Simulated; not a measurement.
**LiAs (triplet): correlated methods under varied settings at distance As1–Li2 = 2.673 Å**

What do other methods and options give for LiAs (triplet) at this geometry, and how long do they take?

Computed with an electronic-structure code, Gaussian basis. Level: the settings change from run to run.

70 further runs of the same task are left out: 47 for a known fault of the program, 1 for a mislabelled method, 18 that didn't finish, 4 set aside as unsound or not needed.

## (1) The system

The geometry derives from a PBE0/def2-TZVP stationary point (not a proven minimum). One bond is set to the value named and the two fragments are kept rigid. No spin-orbit coupling is included. The filled d shell of As may be among the frozen orbitals whatever the setting's name suggests; the logs give the count.

2 atoms, charge 0, spin multiplicity 3.

Atoms are counted from 1 here; the program's logs count them from 0.

Bond lengths: As1–Li2 2.673 Å.

Geometry (Å):

```
atom    x (Å)    y (Å)    z (Å)
 As1  0.00000  0.00000  0.00000
 Li2  0.00000  0.00000  2.67300
```

## (2) BCCD(T)/cc-pVDZ

Input file in.yaml:

```yaml
crystal:
  periodic: [false, false, false]
  atoms:
    - {symbol: As, position_ang: [0.000000, 0.000000, 0.000000]}
    - {symbol: Li, position_ang: [0.000000, 0.000000, 2.673000]}
basis:
  gaussian: {orbitals: cc-pVDZ}
magnetization: {spin_polarized: true, initial_magnetization: 2}
hamiltonian: {xc: {name: B3LYP}}
correlation: {method: bccd_t, electrons: outside_noble_gas}
```

Command:

```console
$ dft run in.yaml --threads 1 --pin off --events-out ev --progress --plain --max-ram 2393MiB
```

The program printed, shortened:

```text
Functional definition: B3LYP
  name "B3LYP"
  cite "Stephens, Devlin, Chabalowski & Frisch, J. Phys. Chem. 98, 11623 (1994) doi:10.1021/j100096a001"
  cite "Becke, Phys. Rev. A 38, 3098 (1988) doi:10.1103/PhysRevA.38.3098"
  cite "Lee, Yang & Parr, Phys. Rev. B 37, 785 (1988) doi:10.1103/PhysRevB.37.785"
  cite "Vosko, Wilk & Nusair, Can. J. Phys. 58, 1200 (1980) doi:10.1139/p80-159"
[...]
459 factors; integrals over basis functions are off by at most 4.1e-4 eV
[...]
mean field -61045.30494061 eV, -2243.3735785735 hartree, gradient 2.3e-6 eV, S^2 2.013171; 4 other end points of the search recorded, 0 dependent functions left out
15 core orbitals not correlated: weight in the atoms' cores, before any rotation towards them, 1.000 or more for the frozen orbitals, at most 0.000 for the correlated occupied ones
reference -60997.24647516 eV, -2241.6074625433 hartree; 4, 2 occupied and 22, 24 virtual orbitals, 459 factors
second order -2.11745403 eV of doubles, -0.09282740 eV of singles
cycle   1  -2.51048084 eV  change   -3.0e-1 eV  update   4.7e-2
[...]
cycle  13  -2.61730041 eV  change    2.2e-6 eV  update   7.5e-6
perturbative correction -0.06436900 eV, -0.0023655170 hartree
Total energy: -60999.92814456 eV, -2241.7060120763 hartree
```

Wall time 3 s (1 thread of Arm Neoverse V1, shared host).

From the report: ⟨S²⟩ of the determinant 2.013 (pure triplet: 2.00); correlation -2.6817 eV; largest double amplitude 0.04.

## (3) BCCD(T) on ROHF/cc-pVTZ-DK

Input file in.yaml:

```yaml
crystal:
  periodic: [false, false, false]
  atoms:
    - {symbol: As, position_ang: [0.000000, 0.000000, 0.000000]}
    - {symbol: Li, position_ang: [0.000000, 0.000000, 2.673000]}
basis:
  gaussian: {orbitals: cc-pVTZ-DK}
magnetization: {spin_polarized: false, initial_magnetization: 2}
correlation: {method: bccd_t, electrons: outside_noble_gas}
output: {forces: true}
```

The command is unchanged.

The program printed, shortened:

```text
Functional definition: HF
  name "HF"
  cite "Fock, Z. Phys. 61, 126 (1930) doi:10.1007/BF01340294"
  parent pbe
[...]
466 factors; integrals over basis functions are off by at most 9.4e-4 eV
[...]
mean field -61674.00542960 eV, -2266.4778953953 hartree, gradient 2.8e-6 eV, S^2 2.000000; 12 other end points of the search recorded, 0 dependent functions left out
[...]
determinant -61674.00542960 eV, -2266.4778953953 hartree, with singles and doubles -61677.28787464 eV, -2266.5985230258 hartree
determinant -61673.18586770 eV, -2266.4477770511 hartree, with singles and doubles -61676.46756089 eV, -2266.5683770516 hartree
determinant -61671.25507403 eV, -2266.3768216926 hartree, with singles and doubles -61674.26921778 eV, -2266.4875894322 hartree
determinant -61670.75069981 eV, -2266.3582862819 hartree, with singles and doubles -61673.82141139 eV, -2266.4711328510 hartree
15 core orbitals not correlated: weight in the atoms' cores, before any rotation towards them, 1.000 or more for the frozen orbitals, at most 0.000 for the correlated occupied ones
reference -61674.00542960 eV, -2266.4778953953 hartree; 4, 2 occupied and 54, 56 virtual orbitals, 466 factors
second order -2.72027577 eV of doubles, -0.07496592 eV of singles
cycle   1  -3.25551455 eV  change   -1.3e-1 eV  update   2.0e-2
[...]
cycle  15  -3.26283228 eV  change    1.6e-7 eV  update   3.8e-7
perturbative correction -0.13235364 eV, -0.0048639067 hartree
[...]
Total energy: -61677.40061553 eV, -2266.6026661769 hartree
Relativity: scalar
Atom 0 at     0.000000     0.000000     0.000000 Å, force    -0.000000    -0.000000     0.707968 eV/Å
Atom 1 at     0.000000     0.000000     2.673000 Å, force    -0.000000     0.000000    -0.707968 eV/Å
Dipole moment:    -0.000000    -0.000000     1.469447 e Å
```

Wall time 14 s (1 thread of Arm Neoverse V1, shared host); peak memory 0.34 GiB.

From the report: correlation -3.3952 eV; largest double amplitude 0.04.

## (4) CCSD(T) on ROHF/cc-pVDZ

Input file in.yaml:

```yaml
crystal:
  periodic: [false, false, false]
  atoms:
    - {symbol: As, position_ang: [0.000000, 0.000000, 0.000000]}
    - {symbol: Li, position_ang: [0.000000, 0.000000, 2.673000]}
basis:
  gaussian: {orbitals: cc-pVDZ}
magnetization: {spin_polarized: false, initial_magnetization: 2}
correlation: {method: ccsd_t, electrons: all}
scf: {omitted_lower_state_checks: [cluster_reference]}
```

Same command.

The program printed, shortened:

```text
Functional definition: HF
  name "HF"
  cite "Fock, Z. Phys. 61, 126 (1930) doi:10.1007/BF01340294"
  parent pbe
[...]
459 factors; integrals over basis functions are off by at most 4.1e-4 eV
[...]
mean field -60997.41477917 eV, -2241.6136476018 hartree, gradient 6.4e-6 eV, S^2 2.000000; 7 other end points of the search recorded, 0 dependent functions left out
reference -60997.41477917 eV, -2241.6136476018 hartree; 19, 17 occupied and 22, 24 virtual orbitals, 459 factors
second order -2.76998731 eV of doubles, -0.07269465 eV of singles
cycle   1  -3.11438792 eV  change   -2.7e-1 eV  update   5.4e-2
[...]
cycle  11  -3.25213903 eV  change   -1.9e-5 eV  update   4.2e-5
perturbative correction -0.09894061 eV, -0.0036360004 hartree
Total energy: -61000.76585881 eV, -2241.7367975072 hartree
Checks for a lower state left out: cluster_reference
```

It took 3 s on 1 thread of Arm Neoverse V1, shared host.

From the report: correlation -3.3511 eV; T1 0.014; largest double amplitude 0.04.

## (5) NEVPT4(SD)(6,6)/cc-pVDZ

Input file in.yaml:

```yaml
crystal:
  periodic: [false, false, false]
  atoms:
    - {symbol: As, position_ang: [0.000000, 0.000000, 0.000000]}
    - {symbol: Li, position_ang: [0.000000, 0.000000, 2.673000]}
basis:
  gaussian: {orbitals: cc-pVDZ, fitting: {mean_field: def2-universal-jkfit}}
magnetization: {spin_polarized: false, initial_magnetization: 2}
correlation: {method: fic_nevpt4_sd, electrons: outside_noble_gas, active_space: {window: {electrons: 6, orbitals: 6}}}
```

Launched as before.

The program printed, shortened:

```text
Functional definition: HF
  name "HF"
  cite "Fock, Z. Phys. 61, 126 (1930) doi:10.1007/BF01340294"
  parent pbe
[...]
317 factors; integrals over basis functions are off by at most 2.2e-1 eV
[...]
mean field -60997.41408140 eV, -2241.6136219592 hartree, gradient 2.4e-6 eV, S^2 2.000000; 7 other end points of the search recorded, 0 dependent functions left out
reference -60997.41408140 eV, -2241.6136219592 hartree; 19, 17 occupied and 22, 24 virtual orbitals, 317 factors
state -60998.08726049 eV, -2241.6383608343 hartree
state -60998.08726049 eV, -2241.6383608343 hartree; corrected -61000.00758489 eV, -2241.7089314544 hartree
state -60998.04225117 eV, -2241.6367067724 hartree
state -60998.04225117 eV, -2241.6367067724 hartree; corrected -61000.04028654 eV, -2241.7101332178 hartree
state -60998.04225117 eV, -2241.6367067724 hartree; corrected -61000.04028654 eV, -2241.7101332178 hartree
WARN: the results are in doubt because another end's mean lies 0.045 eV lower, and its corrected mean 0.033 eV higher
Total energy: -61000.04028654 eV, -2241.7101332178 hartree
In doubt: another end's mean lies 0.045 eV lower, and its corrected mean 0.033 eV higher
```

Run time: 2.9 s. Hardware: 1 thread of Arm Neoverse V1, shared host.

From the report: 104 determinants; active occupations 1.99, 1.95, 1.00, 1.00, 0.05, 0.01. The program marks this result as in doubt; its last lines say why.

## (6) NEVPT2(2,9)/cc-pVDZ

Input file in.yaml:

```yaml
crystal:
  periodic: [false, false, false]
  atoms:
    - {symbol: As, position_ang: [0.000000, 0.000000, 0.000000]}
    - {symbol: Li, position_ang: [0.000000, 0.000000, 2.673000]}
basis:
  gaussian: {orbitals: cc-pVDZ}
magnetization: {spin_polarized: false, initial_magnetization: 2}
correlation: {method: sc_nevpt2, electrons: outside_noble_gas, active_space: {window: {electrons: 2, orbitals: 9}}}
```

The command is unchanged.

The program printed, shortened:

```text
Functional definition: HF
  name "HF"
  cite "Fock, Z. Phys. 61, 126 (1930) doi:10.1007/BF01340294"
  parent pbe
[...]
459 factors; integrals over basis functions are off by at most 4.1e-4 eV
[...]
mean field -60997.41477917 eV, -2241.6136476018 hartree, gradient 6.4e-6 eV, S^2 2.000000; 7 other end points of the search recorded, 0 dependent functions left out
reference -60997.41477917 eV, -2241.6136476018 hartree; 19, 17 occupied and 22, 24 virtual orbitals, 459 factors
state -60997.57169065 eV, -2241.6194139922 hartree
state -60997.57169065 eV, -2241.6194139922 hartree; corrected -60999.59399035 eV, -2241.6937321357 hartree
WARN: 1 active orbitals are nearly empty or full. The corrections depend on them more than the energy does, and are more stable in an active space without them
Total energy: -60999.59399035 eV, -2241.6937321357 hartree
```

It took 6 s on 1 thread of Arm Neoverse V1, shared host.

From the report: 22 determinants; active occupations 1.00, 1.00, 0.00, 0.00, 0.00, 0.00, 0.00, 0.00, 0.00. The report marks this result as in doubt.

## (7) CISD/6-31G

Input file in.yaml:

```yaml
crystal:
  periodic: [false, false, false]
  atoms:
    - {symbol: As, position_ang: [0.000000, 0.000000, 0.000000]}
    - {symbol: Li, position_ang: [0.000000, 0.000000, 2.673000]}
basis:
  gaussian: {orbitals: 6-31G}
magnetization: {spin_polarized: false, initial_magnetization: 2}
correlation: {active_space: {ras: {orbitals: [2, 2, 19], electrons: 6, max_holes: 2, max_particles: 2}, fixed_orbitals: true}}
scf: {lower_state_search: full}
```

Same command.

The program printed, shortened:

```text
Functional definition: HF
  name "HF"
  cite "Fock, Z. Phys. 61, 126 (1930) doi:10.1007/BF01340294"
  parent pbe
[...]
376 factors; integrals over basis functions are off by at most 2.8e-4 eV
[...]
mean field -60988.94666373 eV, -2241.3024500994 hartree, gradient 9.6e-7 eV, S^2 2.000000; 12 other end points of the search recorded, 0 dependent functions left out
reference -60988.94666373 eV, -2241.3024500994 hartree; 19, 17 occupied and 19, 21 virtual orbitals, 376 factors
state -60990.06552089 eV, -2241.3435673415 hartree
Total energy: -60990.06552089 eV, -2241.3435673415 hartree
```

It took 1.6 s on 1 thread of Arm Neoverse V1, shared host.

From the report: 3,868 determinants.

## (8) NEVPT4(SD)(6,7)/cc-pVDZ

Input file in.yaml:

```yaml
crystal:
  periodic: [false, false, false]
  atoms:
    - {symbol: As, position_ang: [0.000000, 0.000000, 0.000000]}
    - {symbol: Li, position_ang: [0.000000, 0.000000, 2.673000]}
basis:
  gaussian: {orbitals: cc-pVDZ}
magnetization: {spin_polarized: false, initial_magnetization: 2}
correlation: {method: fic_nevpt4_sd, electrons: outside_noble_gas, active_space: {window: {electrons: 6, orbitals: 7}, states: [{multiplicity: 3, weights: [1, 1, 1, 0.5]}], root: 3}}
accuracy: high
```

Same command.

The program printed, shortened:

```text
Functional definition: HF
  name "HF"
  cite "Fock, Z. Phys. 61, 126 (1930) doi:10.1007/BF01340294"
  parent pbe
[...]
740 factors; integrals over basis functions are off by at most 4.7e-9 eV
[...]
mean field -60997.41478543 eV, -2241.6136478318 hartree, gradient 8.1e-8 eV, S^2 2.000000; 7 other end points of the search recorded, 0 dependent functions left out
reference -60997.41478543 eV, -2241.6136478318 hartree; 19, 17 occupied and 22, 24 virtual orbitals, 740 factors
state -60998.11630435 eV, -2241.6394281768 hartree
state -60997.12664069 eV, -2241.6030587081 hartree
state -60997.02509485 eV, -2241.5993269672 hartree
state -60996.05714439 eV, -2241.5637554440 hartree
state -60998.11630435 eV, -2241.6394281768 hartree; corrected -61000.04877765 eV, -2241.7104452605 hartree
state -60997.12664069 eV, -2241.6030587081 hartree; corrected -60999.11372730 eV, -2241.6760827938 hartree
state -60997.02509485 eV, -2241.5993269672 hartree; corrected -60999.12953670 eV, -2241.6766637787 hartree
state -60996.05714439 eV, -2241.5637554440 hartree; corrected -60998.14913574 eV, -2241.6406347079 hartree
Total energy: -60998.14913574 eV, -2241.6406347079 hartree
```

It took 29 s on 1 thread of Arm Neoverse V1, shared host.

From the report: 617 determinants; active occupations (of the averaged states) 1.98, 1.29, 1.28, 1.27, 0.15, 0.02, 0.01.

## (9) CCSDT(Q)/pcseg-2

Input file in.yaml:

```yaml
crystal:
  periodic: [false, false, false]
  atoms:
    - {symbol: As, position_ang: [0.000000, 0.000000, 0.000000]}
    - {symbol: Li, position_ang: [0.000000, 0.000000, 2.673000]}
basis:
  gaussian: {orbitals: pcseg-2}
magnetization: {spin_polarized: true, initial_magnetization: 2}
hamiltonian: {xc: {name: r2SCAN}}
correlation: {method: ccsdt_q, electrons: outside_noble_gas, diis_vectors: 4}
```

The command is unchanged.

The program printed, shortened:

```text
Functional definition: r2SCAN
  name "r2SCAN"
  cite "Furness, Kaplan, Ning, Perdew & Sun, J. Phys. Chem. Lett. 11, 8208 (2020) doi:10.1021/acs.jpclett.0c02405"
  cite "Furness, Kaplan, Ning, Perdew & Sun, J. Phys. Chem. Lett. 11, 9248 (2020) doi:10.1021/acs.jpclett.0c03077"
  parent r2scan
[...]
729 factors; integrals over basis functions are off by at most 1.8e-7 eV
[...]
mean field -61045.39767660 eV, -2243.3769865584 hartree, gradient 2.7e-6 eV, S^2 2.015976; 9 other end points of the search recorded, 0 dependent functions left out
15 core orbitals not correlated: weight in the atoms' cores, before any rotation towards them, 1.000 or more for the frozen orbitals, at most 0.000 for the correlated occupied ones
reference -60998.41036737 eV, -2241.6502347932 hartree; 4, 2 occupied and 39, 41 virtual orbitals, 729 factors
second order -2.66014061 eV of doubles, -0.08639608 eV of singles
cycle   1  -3.07357449 eV  change   -3.3e-1 eV  update   5.8e-2
[...]
cycle  24  -3.33125005 eV  change    1.8e-7 eV  update   4.6e-7
perturbative correction -0.00481791 eV, -0.0001770548 hartree
Total energy: -61001.74643533 eV, -2241.7728330294 hartree
```

It took 32 s on 1 thread of Arm Neoverse V1, shared host; peak memory 0.27 GiB.

From the report: ⟨S²⟩ of the determinant 2.016 (pure triplet: 2.00); correlation -3.3361 eV; T1 0.012; largest double amplitude 0.05. The orbitals are Kohn-Sham ones, so correlation energy and T1 don't compare with those on Hartree-Fock orbitals.

## (10) CCSD on UHF/6-31G*

Input file in.yaml:

```yaml
crystal:
  periodic: [false, false, false]
  atoms:
    - {symbol: As, position_ang: [0.000000, 0.000000, 0.000000]}
    - {symbol: Li, position_ang: [0.000000, 0.000000, 2.673000]}
basis:
  gaussian: {orbitals: "6-31G*"}
magnetization: {spin_polarized: true, initial_magnetization: 2}
correlation: {method: ccsd, electrons: outside_noble_gas}
```

Launched as before.

The program printed, shortened:

```text
Functional definition: HF
  name "HF"
  cite "Fock, Z. Phys. 61, 126 (1930) doi:10.1007/BF01340294"
  parent pbe
[...]
472 factors; integrals over basis functions are off by at most 9.9e-4 eV
[...]
mean field -60990.38750547 eV, -2241.3554000567 hartree, gradient 2.7e-6 eV, S^2 2.045249; 17 other end points of the search recorded, 0 dependent functions left out
determinant -60990.38750547 eV, -2241.3554000567 hartree, with singles and doubles -60992.86791084 eV, -2241.4465532728 hartree
determinant -60989.48685544 eV, -2241.3223017783 hartree, with singles and doubles -60991.94806158 eV, -2241.4127494357 hartree
determinant -60988.75823187 eV, -2241.2955253562 hartree, with singles and doubles -60991.15646249 eV, -2241.3836587057 hartree
determinant -60988.45461059 eV, -2241.2843674799 hartree, with singles and doubles -60990.54903991 eV, -2241.3613363379 hartree
[...]
determinant -60986.95847427 eV, -2241.2293854844 hartree, with singles and doubles -60988.96901203 eV, -2241.3032713840 hartree
determinant -60990.38750547 eV, -2241.3554000567 hartree, with singles and doubles -60992.86460178 eV, -2241.4464316670 hartree
determinant -60989.48685544 eV, -2241.3223017783 hartree, with singles and doubles -60991.94473142 eV, -2241.4126270545 hartree
determinant -60988.75823187 eV, -2241.2955253562 hartree, with singles and doubles -60991.16795739 eV, -2241.3840811358 hartree
15 core orbitals not correlated: weight in the atoms' cores, before any rotation towards them, 1.000 or more for the frozen orbitals, at most 0.000 for the correlated occupied ones
reference -60990.38750547 eV, -2241.3554000567 hartree; 4, 2 occupied and 31, 33 virtual orbitals, 472 factors
second order -2.01291326 eV of doubles, -0.00000000 eV of singles
cycle   1  -2.47738456 eV  change   -2.9e-4 eV  update   1.9e-3
[...]
cycle   9  -2.47850384 eV  change   -3.4e-7 eV  update   3.9e-6
Total energy: -60992.86600931 eV, -2241.4464833928 hartree
```

It took 7 s on 1 thread of Arm Neoverse V1, shared host.

From the report: ⟨S²⟩ of the determinant 2.045 (pure triplet: 2.00); correlation -2.4785 eV; T1 0.020; largest double amplitude 0.05.

## (11) All runs side by side

Where basis and cores are those of an earlier FCI/cc-pVDZ run (-61000.1012 eV), and the state is the same kind, the miss against it is given. † marks a result that the program doubts.

```
                                                 level         correlated  functions  energy (eV)  from FCI (meV)   time
                   BCCD(T)/cc-pVDZ (on B3LYP orbitals)  outside noble gas         41  -60999.9281           173.0    3 s
                            BCCD(T) on ROHF/cc-pVTZ-DK  outside noble gas         73  -61677.4006                   14 s
                               CCSD(T) on ROHF/cc-pVDZ                all         41  -61000.7659                    3 s
                             NEVPT4(SD)(6,6)/cc-pVDZ †  outside noble gas         41  -61000.0403            60.9  2.9 s
                                 NEVPT2(2,9)/cc-pVDZ †  outside noble gas         41  -60999.5940           507.2    6 s
                                            CISD/6-31G  outside noble gas         38  -60990.0655                  1.6 s
NEVPT4(SD)(6,7)/cc-pVDZ (excited root 3 of an average)  outside noble gas         41  -60998.1491                   29 s
                 CCSDT(Q)/pcseg-2 (on r2SCAN orbitals)  outside noble gas         58  -61001.7464                   32 s
                                    CCSD on UHF/6-31G*  outside noble gas         50  -60992.8660                    7 s
```

## (12) Outcome

```
quantity                                        value
    runs                                            9
quickest                            CISD/6-31G, 1.6 s
 slowest  CCSDT(Q)/pcseg-2 (on r2SCAN orbitals), 32 s
```

**Reading.** Total energies in different bases, with other cores or another treatment of relativity can't be set against each other. CCSDT(Q)/pcseg-2 (on r2SCAN orbitals) took 20 times as long as CISD/6-31G; the jobs differ in more than the method. Among the correlated runs with a miss given, it spans +61 to +507 meV. Cores frozen from Kohn-Sham orbitals shift the total energy.
